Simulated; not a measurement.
# CH6BNSi: one molecule under many settings

Aim: run CH6BNSi under a spread of inputs, and see what each costs and gives.

Computed with an electronic-structure code, Gaussian basis. Level: the settings change from run to run.

### Step 1. The relaxed structure

The structure was relaxed beforehand with PBE0-D4 in a triple-zeta def2 set.

SMILES `B[SiH2]C=N`, 10 atoms, charge 0, spin multiplicity 1.

Atoms are counted from 1 here; the program's logs count them from 0.

Bond lengths: B1–Si2 2.006 Å, B1–H5 1.196 Å, B1–H6 1.195 Å, Si2–C3 1.897 Å, Si2–H7 1.496 Å, Si2–H8 1.490 Å, C3–N4 1.268 Å, C3–H9 1.098 Å, N4–H10 1.023 Å. Angles: Si2–B1–H5 119.7°, Si2–B1–H6 122.6°, H5–B1–H6 117.7°, B1–Si2–C3 112.2°, B1–Si2–H7 105.2°, B1–Si2–H8 115.5°, C3–Si2–H7 108.4°, C3–Si2–H8 106.5°, H7–Si2–H8 108.8°, Si2–C3–N4 126.1°, Si2–C3–H9 118.0°, N4–C3–H9 115.9°, C3–N4–H10 111.3°.

### Step 2. BHLYP/ANO-RCC-VTZP

Options: D4 dispersion.

The input, in.yaml:

```yaml
crystal:
  periodic: [false, false, false]
  atoms:
    - {symbol: B, position_ang: [-1.240350, 1.224832, -0.841288]}
    - {symbol: Si, position_ang: [-0.446936, -0.500172, -0.192687]}
    - {symbol: C, position_ang: [1.359044, -0.298150, 0.353095]}
    - {symbol: N, position_ang: [1.830037, -0.576812, 1.497278]}
    - {symbol: H, position_ang: [-0.582547, 1.963541, -1.513839]}
    - {symbol: H, position_ang: [-2.369096, 1.541623, -0.610661]}
    - {symbol: H, position_ang: [-0.483645, -1.417823, -1.373941]}
    - {symbol: H, position_ang: [-1.162790, -1.149699, 0.941588]}
    - {symbol: H, position_ang: [2.073783, 0.110732, -0.372981]}
    - {symbol: H, position_ang: [1.105602, -0.949373, 2.116435]}
basis:
  gaussian: {orbitals: ANO-RCC-VTZP}
hamiltonian: {xc: {name: BHLYP}, dispersion: d4}
output: {forces: true}
```

The run is started by

```
$ dft run in.yaml --threads 2 --pin off --events-out ev --progress --plain --max-ram 4352MiB
```

Standard output (excerpt; [...] marks lines left out):

```text
Functional definition: BHLYP
  name "BHLYP"
  cite "Becke, J. Chem. Phys. 98, 1372 (1993) doi:10.1063/1.464304"
  cite "Becke, Phys. Rev. A 38, 3098 (1988) doi:10.1103/PhysRevA.38.3098"
  cite "Lee, Yang & Parr, Phys. Rev. B 37, 785 (1988) doi:10.1103/PhysRevB.37.785"
[...]
1565 factors; their error is unknown
[...]
mean field -11194.40432514 eV, -411.3867711093 hartree, gradient 4.2e-5 eV, S^2 0.000000; 0 other end points of the search recorded, 0 dependent functions left out
[...]
reference -11194.40453178 eV, -411.3867787028 hartree; 19, 19 occupied and 189, 189 virtual orbitals, 1565 factors
Total energy: -11194.62393605 eV, -411.3948416610 hartree
Relativity: scalar
Atom 0 at    -1.240350     1.224832    -0.841288 Å, force    -0.112866     0.293717    -0.064546 eV/Å
Atom 1 at    -0.446936    -0.500172    -0.192687 Å, force     0.005565    -0.297377     0.001477 eV/Å
Atom 2 at     1.359044    -0.298150     0.353095 Å, force     0.321442    -0.004445     0.276183 eV/Å
Atom 3 at     1.830037    -0.576812     1.497278 Å, force    -0.593766    -0.027930    -0.300168 eV/Å
Atom 4 at    -0.582547     1.963541    -1.513839 Å, force    -0.171268    -0.178440     0.164311 eV/Å
Atom 5 at    -2.369096     1.541623    -0.610661 Å, force     0.279984    -0.081493    -0.076367 eV/Å
Atom 6 at    -0.483645    -1.417823    -1.373941 Å, force     0.011290     0.138957     0.213503 eV/Å
Atom 7 at    -1.162790    -1.149699     0.941588 Å, force     0.121780     0.129599    -0.193476 eV/Å
Atom 8 at     2.073783     0.110732    -0.372981 Å, force    -0.220537    -0.145179     0.265779 eV/Å
Atom 9 at     1.105602    -0.949373     2.116435 Å, force     0.358375     0.172591    -0.286697 eV/Å
Dipole moment:    -0.381776     0.072848    -0.213072 e Å
```

Wall time 10 s (2 threads of Arm Neoverse V2, shared host); peak memory 0.7 GiB.

Largest force 0.666 eV/Å, dipole 2.13 D.

### Step 3. B2GP-PLYP/6-31G

This run has atoms shaken by 0.03 Å, high accuracy.

The input, in.yaml:

```yaml
crystal:
  periodic: [false, false, false]
  atoms:
    - {symbol: B, position_ang: [-1.229148, 1.238110, -0.913369]}
    - {symbol: Si, position_ang: [-0.431099, -0.550536, -0.214934]}
    - {symbol: C, position_ang: [1.338907, -0.336198, 0.329648]}
    - {symbol: N, position_ang: [1.837344, -0.529997, 1.478705]}
    - {symbol: H, position_ang: [-0.557167, 1.983199, -1.507036]}
    - {symbol: H, position_ang: [-2.355287, 1.521441, -0.613085]}
    - {symbol: H, position_ang: [-0.494821, -1.421615, -1.460760]}
    - {symbol: H, position_ang: [-1.160603, -1.218023, 0.961324]}
    - {symbol: H, position_ang: [2.114696, 0.137252, -0.332496]}
    - {symbol: H, position_ang: [1.089677, -0.916855, 2.132315]}
basis:
  gaussian: {orbitals: 6-31G}
hamiltonian: {xc: {name: B2GP-PLYP}}
accuracy: high
output: {forces: true}
```

Launched as before.

Standard output (excerpt; [...] marks lines left out):

```text
Functional definition: B2GP-PLYP
  name "B2GP-PLYP"
  cite "Karton, Tarnopolsky, Lamère, Schatz & Martin, J. Phys. Chem. A 112, 12868 (2008) doi:10.1021/jp801805p"
  cite "Becke, Phys. Rev. A 38, 3098 (1988) doi:10.1103/PhysRevA.38.3098"
  cite "Lee, Yang & Parr, Phys. Rev. B 37, 785 (1988) doi:10.1103/PhysRevB.37.785"
[...]
1383 factors; integrals over basis functions are off by at most 3.6e-9 eV
[...]
mean field -11158.74801207 eV, -410.0764257724 hartree, gradient 5.8e-8 eV, S^2 0.000000; 0 other end points of the search recorded, 0 dependent functions left out
8 core orbitals not correlated: weight in the atoms' cores, before any rotation towards them, 1.000 or more for the frozen orbitals, at most 0.000 for the correlated occupied ones
reference -11158.74803125 eV, -410.0764264772 hartree; 11, 11 occupied and 33, 33 virtual orbitals, 1383 factors
[...]
Atom 0 at    -1.229148     1.238110    -0.913369 Å, force    -0.330918    -0.788336     1.220459 eV/Å
Atom 1 at    -0.431099    -0.550536    -0.214934 Å, force    -1.327402     0.201881    -0.810396 eV/Å
Atom 2 at     1.338907    -0.336198     0.329648 Å, force     1.760050     1.474099    -2.059411 eV/Å
Atom 3 at     1.837344    -0.529997     1.478705 Å, force    -0.740254    -1.106100     3.035151 eV/Å
Atom 4 at    -0.557167     1.983199    -1.507036 Å, force     0.288083     0.379258    -0.484520 eV/Å
Atom 5 at    -2.355287     1.521441    -0.613085 Å, force     0.135946     0.026406    -0.293503 eV/Å
Atom 6 at    -0.494821    -1.421615    -1.460760 Å, force     0.027640    -0.115604     0.274506 eV/Å
Atom 7 at    -1.160603    -1.218023     0.961324 Å, force     0.208222     0.223649    -0.441046 eV/Å
Atom 8 at     2.114696     0.137252    -0.332496 Å, force    -1.094163    -0.539108    -0.154342 eV/Å
Atom 9 at     1.089677    -0.916855     2.132315 Å, force     1.072794     0.243855    -0.286899 eV/Å
Dipole moment:    -0.427106     0.064930    -0.223654 e Å
```

It took 7 s on 2 threads of Arm Neoverse V2, shared host.

Largest force 3.314 eV/Å, dipole 2.34 D.

### Step 4. r2SCAN/cc-pVDZ

This run has charge -1, multiplicity 2, density fitting with cc-pVTZ-jkfit.

The input, in.yaml:

```yaml
crystal:
  periodic: [false, false, false]
  atoms:
    - {symbol: B, position_ang: [-1.240350, 1.224832, -0.841288]}
    - {symbol: Si, position_ang: [-0.446936, -0.500172, -0.192687]}
    - {symbol: C, position_ang: [1.359044, -0.298150, 0.353095]}
    - {symbol: N, position_ang: [1.830037, -0.576812, 1.497278]}
    - {symbol: H, position_ang: [-0.582547, 1.963541, -1.513839]}
    - {symbol: H, position_ang: [-2.369096, 1.541623, -0.610661]}
    - {symbol: H, position_ang: [-0.483645, -1.417823, -1.373941]}
    - {symbol: H, position_ang: [-1.162790, -1.149699, 0.941588]}
    - {symbol: H, position_ang: [2.073783, 0.110732, -0.372981]}
    - {symbol: H, position_ang: [1.105602, -0.949373, 2.116435]}
basis:
  gaussian: {orbitals: cc-pVDZ, fitting: {mean_field: cc-pVTZ-jkfit}}
total_charge: -1
magnetization: {spin_polarized: true, initial_magnetization: 1}
hamiltonian: {xc: {name: r2SCAN}}
output: {forces: true}
```

Launched as before.

Standard output (excerpt; [...] marks lines left out):

```text
Functional definition: r2SCAN
  name "r2SCAN"
  cite "Furness, Kaplan, Ning, Perdew & Sun, J. Phys. Chem. Lett. 11, 8208 (2020) doi:10.1021/acs.jpclett.0c02405"
  cite "Furness, Kaplan, Ning, Perdew & Sun, J. Phys. Chem. Lett. 11, 9248 (2020) doi:10.1021/acs.jpclett.0c03077"
  parent r2scan
[...]
538 factors; integrals over basis functions are off by at most 4.5e-2 eV
[...]
mean field -11174.57917084 eV, -410.6582101267 hartree, gradient 4.0e-5 eV, S^2 0.756711; 1 other end points of the search recorded, 0 dependent functions left out
[...]
reference -11174.57918270 eV, -410.6582105622 hartree; 20, 19 occupied and 70, 71 virtual orbitals, 538 factors
Total energy: -11174.57918270 eV, -410.6582105622 hartree
Atom 0 at    -1.240350     1.224832    -0.841288 Å, force     0.302020    -0.553749     0.472423 eV/Å
Atom 1 at    -0.446936    -0.500172    -0.192687 Å, force    -0.709586     1.770580    -0.915329 eV/Å
Atom 2 at     1.359044    -0.298150     0.353095 Å, force    -1.099162    -0.567787    -0.762725 eV/Å
Atom 3 at     1.830037    -0.576812     1.497278 Å, force     1.594204     0.156082     1.376596 eV/Å
Atom 4 at    -0.582547     1.963541    -1.513839 Å, force     0.450910     0.345341    -0.401114 eV/Å
Atom 5 at    -2.369096     1.541623    -0.610661 Å, force    -0.637460     0.143609     0.258236 eV/Å
Atom 6 at    -0.483645    -1.417823    -1.373941 Å, force     0.289879    -0.898205    -0.143713 eV/Å
Atom 7 at    -1.162790    -1.149699     0.941588 Å, force    -0.049273    -0.463910     0.386718 eV/Å
Atom 8 at     2.073783     0.110732    -0.372981 Å, force     0.350667     0.279139    -0.285866 eV/Å
Atom 9 at     1.105602    -0.949373     2.116435 Å, force    -0.492199    -0.211100     0.014775 eV/Å
Dipole moment:     0.593353    -0.724981     0.430372 e Å
```

Run time: 4 s. Hardware: 2 threads of Arm Neoverse V2, shared host.

Largest force 2.116 eV/Å, ⟨S²⟩ 0.757.

### Step 5. PBE0-DH/def2-mTZVPP

Options: density fitting with cc-pVTZ-jkfit, a point charge of -1.00 e beside it.

Changes to in.yaml since step 4:

```diff
@@ -14,6 +14,4 @@
 basis:
-  gaussian: {orbitals: cc-pVDZ, fitting: {mean_field: cc-pVTZ-jkfit}}
-total_charge: -1
-magnetization: {spin_polarized: true, initial_magnetization: 1}
-hamiltonian: {xc: {name: r2SCAN}}
+  gaussian: {orbitals: def2-mTZVPP, fitting: {mean_field: cc-pVTZ-jkfit}, point_charges: [{charge: -1.00, position_ang: [5.876, -0.279, 0.021]}]}
+hamiltonian: {xc: {name: PBE0-DH}}
 output: {forces: true}
```

The command is unchanged.

Standard output (excerpt; [...] marks lines left out):

```text
Functional definition: PBE0-DH
  name "PBE0-DH"
  cite "Brémond & Adamo, J. Chem. Phys. 135, 024106 (2011) doi:10.1063/1.3604569"
  cite "Perdew, Burke & Ernzerhof, Phys. Rev. Lett. 77, 3865 (1996) doi:10.1103/PhysRevLett.77.3865"
[...]
538 factors; integrals over basis functions are off by at most 2.6e-1 eV
[...]
mean field -11167.23233555 eV, -410.3882189096 hartree, gradient 4.4e-6 eV, S^2 0.000000; 0 other end points of the search recorded, 0 dependent functions left out
8 core orbitals not correlated: weight in the atoms' cores, before any rotation towards them, 1.000 or more for the frozen orbitals, at most 0.000 for the correlated occupied ones
reference -11167.23235850 eV, -410.3882197530 hartree; 11, 11 occupied and 100, 100 virtual orbitals, 538 factors
second order -17.32084410 eV of doubles, -0.00000000 eV of singles
[...]
Total energy: -11169.39746402 eV, -410.4677859131 hartree
Atom 0 at    -1.240350     1.224832    -0.841288 Å, force    -0.031220     0.020692    -0.025545 eV/Å
Atom 1 at    -0.446936    -0.500172    -0.192687 Å, force     0.249137    -0.137489     0.058056 eV/Å
Atom 2 at     1.359044    -0.298150     0.353095 Å, force     0.270090     0.148891    -0.109738 eV/Å
Atom 3 at     1.830037    -0.576812     1.497278 Å, force    -0.385068    -0.054854     0.087196 eV/Å
Atom 4 at    -0.582547     1.963541    -1.513839 Å, force    -0.080014    -0.072123     0.059847 eV/Å
Atom 5 at    -2.369096     1.541623    -0.610661 Å, force     0.058998     0.026211    -0.016198 eV/Å
Atom 6 at    -0.483645    -1.417823    -1.373941 Å, force    -0.078139     0.057120     0.076745 eV/Å
Atom 7 at    -1.162790    -1.149699     0.941588 Å, force    -0.054235     0.045375    -0.098386 eV/Å
Atom 8 at     2.073783     0.110732    -0.372981 Å, force    -0.025800    -0.103015     0.172592 eV/Å
Atom 9 at     1.105602    -0.949373     2.116435 Å, force     0.067551     0.044843    -0.112865 eV/Å
Dipole moment:    -0.075915     0.039660    -0.176241 e Å
```

It took 4 s on 2 threads of Arm Neoverse V2, shared host.

Largest force 0.399 eV/Å, dipole 0.94 D.

### Step 6. B2GP-PLYP/def2-SVPD

Set apart from the defaults: multiplicity 3, atoms shaken by 0.15 Å, a point charge of 0.50 e beside it, the search for lower states set to off.

The input, in.yaml:

```yaml
crystal:
  periodic: [false, false, false]
  atoms:
    - {symbol: B, position_ang: [-1.357140, 1.232245, -0.811644]}
    - {symbol: Si, position_ang: [-0.396714, -0.329670, -0.199272]}
    - {symbol: C, position_ang: [1.430014, -0.295660, 0.458532]}
    - {symbol: N, position_ang: [1.761673, -0.336032, 1.547349]}
    - {symbol: H, position_ang: [-0.661872, 1.974325, -1.601036]}
    - {symbol: H, position_ang: [-2.147521, 1.482689, -0.451925]}
    - {symbol: H, position_ang: [-0.943247, -1.528542, -1.118353]}
    - {symbol: H, position_ang: [-0.940457, -1.200833, 1.317364]}
    - {symbol: H, position_ang: [1.986632, 0.116998, -0.445142]}
    - {symbol: H, position_ang: [0.908681, -0.932731, 2.123442]}
basis:
  gaussian: {orbitals: def2-SVPD, point_charges: [{charge: 0.50, position_ang: [5.384, 0.570, -0.721]}]}
magnetization: {spin_polarized: true, initial_magnetization: 2}
hamiltonian: {xc: {name: B2GP-PLYP}}
scf: {lower_state_search: off}
output: {forces: true}
```

The command is unchanged.

Standard output (excerpt; [...] marks lines left out):

```text
Functional definition: B2GP-PLYP
  name "B2GP-PLYP"
  cite "Karton, Tarnopolsky, Lamère, Schatz & Martin, J. Phys. Chem. A 112, 12868 (2008) doi:10.1021/jp801805p"
  cite "Becke, Phys. Rev. A 38, 3098 (1988) doi:10.1103/PhysRevA.38.3098"
  cite "Lee, Yang & Parr, Phys. Rev. B 37, 785 (1988) doi:10.1103/PhysRevB.37.785"
[...]
1301 factors; integrals over basis functions are off by at most 9.9e-4 eV
[...]
mean field -11148.88220737 eV, -409.7138641370 hartree, gradient 1.9e-6 eV, S^2 2.043671; 0 other end points of the search recorded, 0 dependent functions left out
8 core orbitals not correlated: weight in the atoms' cores, before any rotation towards them, 1.000 or more for the frozen orbitals, at most 0.000 for the correlated occupied ones
reference -11148.88234687 eV, -409.7138692636 hartree; 12, 10 occupied and 112, 114 virtual orbitals, 1301 factors
[...]
Atom 1 at    -0.396714    -0.329670    -0.199272 Å, force    -6.709063    -2.500291     0.583462 eV/Å
Atom 2 at     1.430014    -0.295660     0.458532 Å, force     1.063276     1.661816    -7.831645 eV/Å
Atom 3 at     1.761673    -0.336032     1.547349 Å, force    -0.861459    -3.209100     8.177525 eV/Å
Atom 4 at    -0.661872     1.974325    -1.601036 Å, force    -0.799173    -0.918395     0.770640 eV/Å
Atom 5 at    -2.147521     1.482689    -0.451925 Å, force   -13.845174     4.240201     6.920750 eV/Å
Atom 6 at    -0.943247    -1.528542    -1.118353 Å, force     1.950666     0.225622     0.691092 eV/Å
Atom 7 at    -0.940457    -1.200833     1.317364 Å, force     1.208706     1.259810    -1.702040 eV/Å
Atom 8 at     1.986632     0.116998    -0.445142 Å, force    -0.260748    -0.074663     0.550141 eV/Å
Atom 9 at     0.908681    -0.932731     2.123442 Å, force     2.179294     1.946048    -0.644506 eV/Å
Dipole moment:     1.154900    -0.746730     0.549092 e Å
Checks for a lower state left out: starts, cluster_reference, orbital_swaps, neighbouring_geometries, increment
```

Wall time 18 s (2 threads of Arm Neoverse V2, shared host); peak memory 0.8 GiB.

Largest force 17.834 eV/Å, dipole 7.11 D, ⟨S²⟩ 2.044.

(Continued in part 2 of 2.)
